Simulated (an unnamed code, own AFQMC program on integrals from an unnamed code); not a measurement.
# GaBGeH (doublet): quantum Monte Carlo beside coupled cluster at distance Ga3–H4 = 3.388 Å, cc-pVDZ

How near does AFQMC come to the top of the ladder for GaBGeH (doublet)?

The runs use the unnamed code, Gaussian basis, and an in-house AFQMC program on its integrals; all values are calculated; cc-pVDZ, frozen cores.

Plan: PBE (unrestricted); r2SCAN (unrestricted); PBE0 (unrestricted); B3LYP (unrestricted); wB97M-V (unrestricted); B2PLYP (unrestricted); CCSD(T) on ROHF; CCSDT(Q) on ROHF; Phaseless AFQMC, CISD trial on ROHF; Phaseless AFQMC, single-determinant trial on ROHF; CCSD(T) on UHF; CCSDT(Q) on UHF; Phaseless AFQMC, CISD trial on UHF; Phaseless AFQMC, single-determinant trial on UHF.

18 further runs of the same task are left out: 2 that didn't finish, 16 set aside as unsound or not needed. Runs told in other sessions of the task aren't counted.

## (1) What is computed

The geometry derives from a PBE0/def2-TZVP stationary point (not a proven minimum). One bond is set to the value named and the two fragments are kept rigid. No spin-orbit coupling is included. The filled d shell of Ge, Ga may be among the frozen orbitals whatever the setting's name suggests.

4 atoms, charge 0, spin multiplicity 2.

Atoms are counted from 1 here; the program's logs count them from 0.

Bond lengths: B1–Ge2 1.894 Å, B1–Ga3 1.989 Å, Ge2–Ga3 2.532 Å. Angles: Ge2–B1–Ga3 81.4°, B1–Ge2–Ga3 51.0°, B1–Ga3–Ge2 47.7°.

Geometry (Å):

| atom | x (Å) | y (Å) | z (Å) |
| --- | --- | --- | --- |
| B1 | 0.0000 | -1.3757 | 0.1078 |
| Ge2 | 0.0000 | 0.1257 | 1.2621 |
| Ga3 | 0.0000 | 0.0602 | -1.2692 |
| H4 | 0.0000 | 1.5296 | -4.3220 |

## (2) PBE (unrestricted)

in.yaml

```yaml
crystal:
  periodic: [false, false, false]
  atoms:
    - {symbol: B, position_ang: [0.000000, -1.375678, 0.107779]}
    - {symbol: Ge, position_ang: [0.000000, 0.125711, 1.262137]}
    - {symbol: Ga, position_ang: [0.000000, 0.060224, -1.269173]}
    - {symbol: H, position_ang: [0.000000, 1.529591, -4.321960]}
basis:
  gaussian: {orbitals: cc-pVDZ}
magnetization: {spin_polarized: true, initial_magnetization: 1}
hamiltonian: {xc: {name: PBE}}
output: {orbitals: {seedname: orbitals}}
```

Command:

```console
$ dft run in.yaml --threads 1 --pin off --events-out ev --progress --plain --max-ram 1382MiB
```

Standard output:

```text
Functional definition: PBE
  name "PBE"
  cite "Perdew, Burke & Ernzerhof, Phys. Rev. Lett. 77, 3865 (1996) doi:10.1103/PhysRevLett.77.3865"
  parent pbe
  parameter kappa = 0.804
  parameter beta = 0.06672455060314922
  exchange = pbe_x(kappa = kappa, mu = beta*pi^2/3)
  correlation = pbe_c(beta = beta)
965 factors; their error is unknown
mean field evaluation 1: about -109551.1844 eV, gradient 4.0e1 eV
mean field evaluation 2: about -109462.9552 eV, gradient 8.0e1 eV
mean field evaluation 4: about -109544.7855 eV, gradient 4.2e1 eV
mean field evaluation 8: about -109563.7247 eV, gradient 5.4e-1 eV
mean field evaluation 16: about -109555.6409 eV, gradient 3.4e1 eV
mean field evaluation 32: about -109563.6391 eV, gradient 3.5e-3 eV
mean field evaluation 64: about -109562.7026 eV, gradient 3.8e0 eV
mean field evaluation 96: about -109563.5948 eV, gradient 1.4e-3 eV
mean field evaluation 128: about -109563.1309 eV, gradient 3.4e0 eV
mean field -109563.72153220 eV, -4026.3925013505 hartree, gradient 2.1e-5 eV, S^2 1.377041; 15 other end points of the search recorded, 0 dependent functions left out
reference -109563.72156742 eV, -4026.3925026448 hartree; 35, 34 occupied and 38, 39 virtual orbitals, 965 factors
Total energy: -109563.72156742 eV, -4026.3925026448 hartree
```

Wall time 9.5 s (1 thread of AMD EPYC 9R45 (Zen 5), shared host).

From the report: ⟨S²⟩ of the determinant 1.377 (pure doublet: 0.75). The determinant of PBE (⟨S²⟩ 1.38) is far from a pure spin state, so its energy mixes those of several spin states; that is harmless only where they are near-degenerate.

## (3) r2SCAN (unrestricted)

in.yaml, as its differences from that of step 2:

```diff
@@ -10,3 +10,2 @@
 magnetization: {spin_polarized: true, initial_magnetization: 1}
-hamiltonian: {xc: {name: PBE}}
-output: {orbitals: {seedname: orbitals}}
+hamiltonian: {xc: {name: r2SCAN}}
```

Launched as before.

Standard output, cut to the lines that bear on the results:

```text
Functional definition: r2SCAN
  name "r2SCAN"
  cite "Furness, Kaplan, Ning, Perdew & Sun, J. Phys. Chem. Lett. 11, 8208 (2020) doi:10.1021/acs.jpclett.0c02405"
  cite "Furness, Kaplan, Ning, Perdew & Sun, J. Phys. Chem. Lett. 11, 9248 (2020) doi:10.1021/acs.jpclett.0c03077"
  parent r2scan
[...]
965 factors; their error is unknown
[...]
mean field -109580.06479886 eV, -4026.9931053224 hartree, gradient 5.6e-6 eV, S^2 1.501485; 16 other end points of the search recorded, 0 dependent functions left out
reference -109580.06481194 eV, -4026.9931058032 hartree; 35, 34 occupied and 38, 39 virtual orbitals, 965 factors
Total energy: -109580.06481194 eV, -4026.9931058032 hartree
```

Run time: 27 s. Hardware: 1 thread of AMD EPYC 9R45 (Zen 5), shared host.

From the report: ⟨S²⟩ of the determinant 1.501 (pure doublet: 0.75). The determinant of r2SCAN (⟨S²⟩ 1.50) is far from a pure spin state, so its energy mixes those of several spin states; that is harmless only where they are near-degenerate.

## (4) PBE0 (unrestricted)

in.yaml, as its differences from that of step 3:

```diff
@@ -10,2 +10,3 @@
 magnetization: {spin_polarized: true, initial_magnetization: 1}
-hamiltonian: {xc: {name: r2SCAN}}
+hamiltonian: {xc: {name: PBE0}}
+output: {orbitals: {seedname: orbitals}}
```

The command is unchanged.

Standard output, cut to the lines that bear on the results:

```text
Functional definition: PBE0
  name "PBE0"
  cite "Adamo & Barone, J. Chem. Phys. 110, 6158 (1999) doi:10.1063/1.478522"
  cite "Perdew, Burke & Ernzerhof, Phys. Rev. Lett. 77, 3865 (1996) doi:10.1103/PhysRevLett.77.3865"
  parent pbe
[...]
825 factors; integrals over basis functions are off by at most 6.0e-4 eV
[...]
mean field -109566.08227181 eV, -4026.4792569311 hartree, gradient 2.7e-5 eV, S^2 1.531670; 11 other end points of the search recorded, 0 dependent functions left out
reference -109566.08229842 eV, -4026.4792579091 hartree; 35, 34 occupied and 38, 39 virtual orbitals, 825 factors
Total energy: -109566.08229842 eV, -4026.4792579091 hartree
```

It took 10 s on 1 thread of AMD EPYC 9R45 (Zen 5), shared host; peak memory 0.28 GiB.

From the report: ⟨S²⟩ of the determinant 1.532 (pure doublet: 0.75). The determinant of PBE0 (⟨S²⟩ 1.53) is far from a pure spin state, so its energy mixes those of several spin states; that is harmless only where they are near-degenerate.

## (5) B3LYP (unrestricted)

in.yaml, as its differences from that of step 4:

```diff
@@ -10,3 +10,2 @@
 magnetization: {spin_polarized: true, initial_magnetization: 1}
-hamiltonian: {xc: {name: PBE0}}
-output: {orbitals: {seedname: orbitals}}
+hamiltonian: {xc: {name: B3LYP}}
```

Launched as before.

Standard output, cut to the lines that bear on the results:

```text
Functional definition: B3LYP
  name "B3LYP"
  cite "Stephens, Devlin, Chabalowski & Frisch, J. Phys. Chem. 98, 11623 (1994) doi:10.1021/j100096a001"
  cite "Becke, Phys. Rev. A 38, 3098 (1988) doi:10.1103/PhysRevA.38.3098"
  cite "Lee, Yang & Parr, Phys. Rev. B 37, 785 (1988) doi:10.1103/PhysRevB.37.785"
  cite "Vosko, Wilk & Nusair, Can. J. Phys. 58, 1200 (1980) doi:10.1139/p80-159"
[...]
825 factors; integrals over basis functions are off by at most 6.0e-4 eV
[...]
mean field -109583.72729668 eV, -4027.1276996347 hartree, gradient 2.3e-5 eV, S^2 1.433760; 11 other end points of the search recorded, 0 dependent functions left out
reference -109583.72752954 eV, -4027.1277081922 hartree; 35, 34 occupied and 38, 39 virtual orbitals, 825 factors
Total energy: -109583.72752954 eV, -4027.1277081922 hartree
```

Run time: 9.5 s. Hardware: 1 thread of AMD EPYC 9R45 (Zen 5), shared host; peak memory 0.29 GiB.

From the report: ⟨S²⟩ of the determinant 1.434 (pure doublet: 0.75). The determinant of B3LYP (⟨S²⟩ 1.43) is far from a pure spin state, so its energy mixes those of several spin states; that is harmless only where they are near-degenerate.

## (6) wB97M-V (unrestricted)

in.yaml, as its differences from that of step 5:

```diff
@@ -10,2 +10,3 @@
 magnetization: {spin_polarized: true, initial_magnetization: 1}
-hamiltonian: {xc: {name: B3LYP}}
+hamiltonian: {xc: {name: wB97M-V}}
+output: {orbitals: {seedname: orbitals}}
```

The command is unchanged.

Standard output, cut to the lines that bear on the results:

```text
Functional definition: wB97M-V
  name "wB97M-V"
  cite "Mardirossian & Head-Gordon, J. Chem. Phys. 144, 214110 (2016) doi:10.1063/1.4952647"
  cite "Becke, J. Chem. Phys. 107, 8554 (1997) doi:10.1063/1.475007"
  cite "Vydrov & Van Voorhis, J. Chem. Phys. 133, 244103 (2010) doi:10.1063/1.3521275"
  # Of w^i u^j: cxij and so on, Table III.
[...]
  gx(w, u) = 1 - cx + cx01*u + cx10*w
  gss(w, u) = css00 + css04*u^4 + css10*w + css20*w^2 + css43*w^4*u^3
  gos(w, u) = cos00 + cos10*w + (cos20 + cos21*u)*w^2 + (cos60 + cos61*u)*w^6
[...]
      + integral(e_c_pw_mod_opposite_spin*gos(b97_w_opposite, b97_u_opposite)) + vv10(b, c)
825 factors; integrals over basis functions are off by at most 6.0e-4 eV
225 factors; integrals over basis functions are off by at most 3.0e-5 eV
[...]
mean field -109574.48729006 eV, -4026.7881356545 hartree, gradient 9.8e-6 eV, S^2 1.480464; 11 other end points of the search recorded, 0 dependent functions left out
reference -109574.48732863 eV, -4026.7881370720 hartree; 35, 34 occupied and 38, 39 virtual orbitals, 825 factors
Total energy: -109574.48732863 eV, -4026.7881370720 hartree
```

Run time: 66 s. Hardware: 1 thread of AMD EPYC 9R45 (Zen 5), shared host; peak memory 0.46 GiB.

From the report: ⟨S²⟩ of the determinant 1.480 (pure doublet: 0.75). The determinant of wB97M-V (⟨S²⟩ 1.48) is far from a pure spin state, so its energy mixes those of several spin states; that is harmless only where they are near-degenerate.

## (7) B2PLYP (unrestricted)

in.yaml, as its differences from that of step 6:

```diff
@@ -10,3 +10,3 @@
 magnetization: {spin_polarized: true, initial_magnetization: 1}
-hamiltonian: {xc: {name: wB97M-V}}
-output: {orbitals: {seedname: orbitals}}
+hamiltonian: {xc: {name: B2PLYP}}
+correlation: {electrons: outside_noble_gas}
```

Same command.

Standard output, cut to the lines that bear on the results:

```text
Functional definition: B2PLYP
  name "B2PLYP"
  cite "Grimme, J. Chem. Phys. 124, 034108 (2006) doi:10.1063/1.2148954"
  cite "Becke, Phys. Rev. A 38, 3098 (1988) doi:10.1103/PhysRevA.38.3098"
  cite "Lee, Yang & Parr, Phys. Rev. B 37, 785 (1988) doi:10.1103/PhysRevB.37.785"
[...]
825 factors; integrals over basis functions are off by at most 6.0e-4 eV
[...]
mean field -109555.51167570 eV, -4026.0907946890 hartree, gradient 6.0e-6 eV, S^2 1.713356; 14 other end points of the search recorded, 0 dependent functions left out
29 core orbitals not correlated: weight in the atoms' cores, before any rotation towards them, 0.995 or more for the frozen orbitals, at most 0.005 for the correlated occupied ones
reference -109555.51182465 eV, -4026.0908001627 hartree; 6, 5 occupied and 38, 39 virtual orbitals, 825 factors
second order -7.20544417 eV of doubles, -0.00000000 eV of singles
Total energy: -109557.45729457 eV, -4026.1622948638 hartree
```

Wall time 13 s (1 thread of AMD EPYC 9R45 (Zen 5), shared host); peak memory 0.31 GiB.

From the report: ⟨S²⟩ of the determinant 1.713 (pure doublet: 0.75). The determinant of B2PLYP (⟨S²⟩ 1.71) is far from a pure spin state, so its energy mixes those of several spin states; that is harmless only where they are near-degenerate.

## (8) CCSD(T) on ROHF

in.yaml, as its differences from that of step 7:

```diff
@@ -9,4 +9,3 @@
   gaussian: {orbitals: cc-pVDZ}
-magnetization: {spin_polarized: true, initial_magnetization: 1}
-hamiltonian: {xc: {name: B2PLYP}}
-correlation: {electrons: outside_noble_gas}
+magnetization: {spin_polarized: false, initial_magnetization: 1}
+correlation: {method: ccsd_t, electrons: outside_noble_gas, hamiltonian_folder: ham}
```

The command is unchanged.

Standard output, cut to the lines that bear on the results:

```text
Functional definition: HF
  name "HF"
  cite "Fock, Z. Phys. 61, 126 (1930) doi:10.1007/BF01340294"
  parent pbe
[...]
825 factors; integrals over basis functions are off by at most 6.0e-4 eV
[...]
mean field -109487.03863450 eV, -4023.5744568376 hartree, gradient 2.9e-6 eV, S^2 0.750000; 16 other end points of the search recorded, 0 dependent functions left out
[...]
determinant -109487.03863450 eV, -4023.5744568376 hartree, with singles and doubles -109493.93089677 eV, -4023.8277428043 hartree
determinant -109485.73175089 eV, -4023.5264297509 hartree, with singles and doubles -109492.35679244 eV, -4023.7698955373 hartree
determinant -109485.66547330 eV, -4023.5239940941 hartree, with singles and doubles -109493.76362474 eV, -4023.8215956705 hartree
determinant -109485.45294192 eV, -4023.5161837102 hartree, with singles and doubles -109491.46849902 eV, -4023.7372513562 hartree
[...]
determinant -109487.03863450 eV, -4023.5744568376 hartree, with singles and doubles -109493.98449240 eV, -4023.8297124075 hartree
determinant -109485.66547330 eV, -4023.5239940941 hartree, with singles and doubles -109493.85691431 eV, -4023.8250239992 hartree
determinant -109485.30498397 eV, -4023.5107463558 hartree, with singles and doubles -109493.95045803 eV, -4023.8284616675 hartree
[...]
unrestricted determinant -109488.14462774 eV, -4023.6151013396 hartree, S^2 1.9938
29 core orbitals not correlated: weight in the atoms' cores, before any rotation towards them, 0.998 or more for the frozen orbitals, at most 0.002 for the correlated occupied ones
reference -109487.03863450 eV, -4023.5744568376 hartree; 6, 5 occupied and 38, 39 virtual orbitals, 825 factors
second order -6.37753949 eV of doubles, -0.00119890 eV of singles
cycle   1  -6.94585874 eV  change   -8.3e-7 eV  update   6.4e-6
perturbative correction -0.61100071 eV, -0.0224538620 hartree
Total energy: -109494.59549395 eV, -4023.8521663001 hartree
```

It took 41 s on 1 thread of AMD EPYC 9R45 (Zen 5), shared host; peak memory 0.3 GiB.

From the report: correlation -7.5569 eV; T1 0.116; largest double amplitude 0.10.

This run also writes the integrals to the folder ham.

## (9) CCSDT(Q) on ROHF

in.yaml, as its differences from that of step 8:

```diff
@@ -10,2 +10,2 @@
 magnetization: {spin_polarized: false, initial_magnetization: 1}
-correlation: {method: ccsd_t, electrons: outside_noble_gas, hamiltonian_folder: ham}
+correlation: {method: ccsdt_q, electrons: outside_noble_gas}
```

The command is unchanged.

Standard output, cut to the lines that bear on the results:

```text
Functional definition: HF
  name "HF"
  cite "Fock, Z. Phys. 61, 126 (1930) doi:10.1007/BF01340294"
  parent pbe
[...]
1434 factors; integrals over basis functions are off by at most 1.9e-7 eV
[...]
mean field -109487.03878342 eV, -4023.5744623103 hartree, gradient 1.4e-6 eV, S^2 0.750000; 16 other end points of the search recorded, 0 dependent functions left out
[...]
determinant -109487.03878342 eV, -4023.5744623103 hartree, with singles and doubles -109493.93105713 eV, -4023.8277486976 hartree
determinant -109485.73190824 eV, -4023.5264355334 hartree, with singles and doubles -109492.35695338 eV, -4023.7699014516 hartree
determinant -109485.66560775 eV, -4023.5239990351 hartree, with singles and doubles -109493.76377612 eV, -4023.8216012338 hartree
determinant -109485.45309124 eV, -4023.5161891974 hartree, with singles and doubles -109491.46866628 eV, -4023.7372575026 hartree
[...]
determinant -109487.03878342 eV, -4023.5744623103 hartree, with singles and doubles -109493.98464803 eV, -4023.8297181266 hartree
determinant -109485.66560775 eV, -4023.5239990351 hartree, with singles and doubles -109493.85708717 eV, -4023.8250303516 hartree
determinant -109485.30512134 eV, -4023.5107514042 hartree, with singles and doubles -109493.95061810 eV, -4023.8284675497 hartree
[...]
unrestricted determinant -109488.14478140 eV, -4023.6151069864 hartree, S^2 1.9939
29 core orbitals not correlated: weight in the atoms' cores, before any rotation towards them, 0.998 or more for the frozen orbitals, at most 0.002 for the correlated occupied ones
reference -109487.03878342 eV, -4023.5744623103 hartree; 6, 5 occupied and 38, 39 virtual orbitals, 1434 factors
second order -6.37756333 eV of doubles, -0.00119886 eV of singles
cycle   1  -6.36217638 eV  change    1.7e-2 eV  update   1.6e-1
[...]
cycle  53  -7.57897336 eV  change   -1.7e-7 eV  update   3.5e-7
perturbative correction -0.10349093 eV, -0.0038032215 hartree
Total energy: -109494.72124770 eV, -4023.8567876654 hartree
```

It took 82 s on 1 thread of AMD EPYC 9R45 (Zen 5), shared host; peak memory 0.65 GiB.

From the report: correlation -7.6825 eV; T1 0.121; largest double amplitude 0.23.

## (10) Phaseless AFQMC, CISD trial on ROHF

It reads the integrals that the CCSD(T) run on this determinant wrote.

Command:

```console
$ afqmc ham --method phaseless --trial cisd --walkers 60 --populations 1 --least-time 40 --time-step 0.005 --steps-per-block 50 --equilibration-blocks 40 --max-blocks 300 --target-error 0.0008 --factor-cut 1e-05 --start spin_pure --seed 2597 --release-times 0.24,0.51,0.99,1.62,2.4 --release-step 0.03 --release-every 4 --taylor-order 6
```

Standard output:

```text
orbitals 44  electrons 6 5  factors 367 of 825
reference energy -4023.57445684 Eh
CCSD correlation -0.25525550 Eh in 29 cycles, weight of the determinant in the CISD state 0.6245
energy of the start -4023.829712 Eh
 block  time / (1/Eh)  mean weight  energy / Eh
     1     0.250  0.9996  -4023.824312
     2     0.500  0.9983  -4023.825199
     3     0.750  1.0009  -4023.829089
     4     1.000  0.9993  -4023.835969
     5     1.250  1.0007  -4023.838215
     6     1.500  1.0004  -4023.845012
     7     1.750  0.9997  -4023.838483
     8     2.000  1.0001  -4023.840548
     9     2.250  0.9996  -4023.842561
    10     2.500  1.0020  -4023.839054
    17     4.250  1.0008  -4023.843465
    25     6.250  0.9988  -4023.837829
    33     8.250  1.0011  -4023.851940
    41    10.250  1.0004  -4023.851154
    49    12.250  1.0004  -4023.843497
    57    14.250  1.0001  -4023.859768
    65    16.250  1.0019  -4023.860575
    73    18.250  0.9996  -4023.856316
    81    20.250  0.9993  -4023.844119
    89    22.250  0.9991  -4023.839191
    97    24.250  0.9999  -4023.858236
   105    26.250  0.9998  -4023.851057
   113    28.250  1.0008  -4023.842125
   121    30.250  0.9988  -4023.839917
   129    32.250  0.9989  -4023.856354
   137    34.250  1.0004  -4023.858082
   145    36.250  1.0010  -4023.846056
   153    38.250  0.9985  -4023.849757
   161    40.250  1.0011  -4023.856171
   169    42.250  0.9996  -4023.838164
   177    44.250  1.0004  -4023.836188
   185    46.250  0.9991  -4023.864153
   193    48.250  1.0014  -4023.834936
   201    50.250  1.0009  -4023.857431
   209    52.250  0.9988  -4023.856124
   217    54.250  1.0001  -4023.845635
   225    56.250  0.9992  -4023.846942
   233    58.250  1.0004  -4023.851518
   241    60.250  0.9999  -4023.854319
   249    62.250  0.9992  -4023.827225
   257    64.250  0.9997  -4023.878685
   265    66.250  0.9983  -4023.855830
   273    68.250  1.0018  -4023.844045
   281    70.250  1.0001  -4023.863516
   289    72.250  1.0003  -4023.864406
   297    74.250  0.9996  -4023.843454
   305    76.250  0.9995  -4023.854212
   313    78.250  1.0012  -4023.846113
   321    80.250  0.9993  -4023.830888
   329    82.250  0.9999  -4023.845355
   337    84.250  1.0003  -4023.854746
blocks merged  error / Eh  count
     1  0.000672  300
     2  0.000857  150
     4  0.001098  75
     8  0.001380  37
    16  0.001447  18
    32  0.001455  9
released: time / (1/Eh)  energy / Eh  error  mean overlap
  0.24  -4023.852360  0.001483  1.0047
  0.51  -4023.851700  0.001270  1.0187
  0.99  -4023.850891  0.001329  1.0347
  1.62  -4023.854444  0.001452  1.0298
  2.40  -4023.852608  0.002334  1.0310
energy -4023.852012 +/- 0.001447 Eh
```

Energy -109494.5913 ± 0.0394 eV. Caveats: constraint bias not in the error; error above the target.

[end of part 1 of 2]
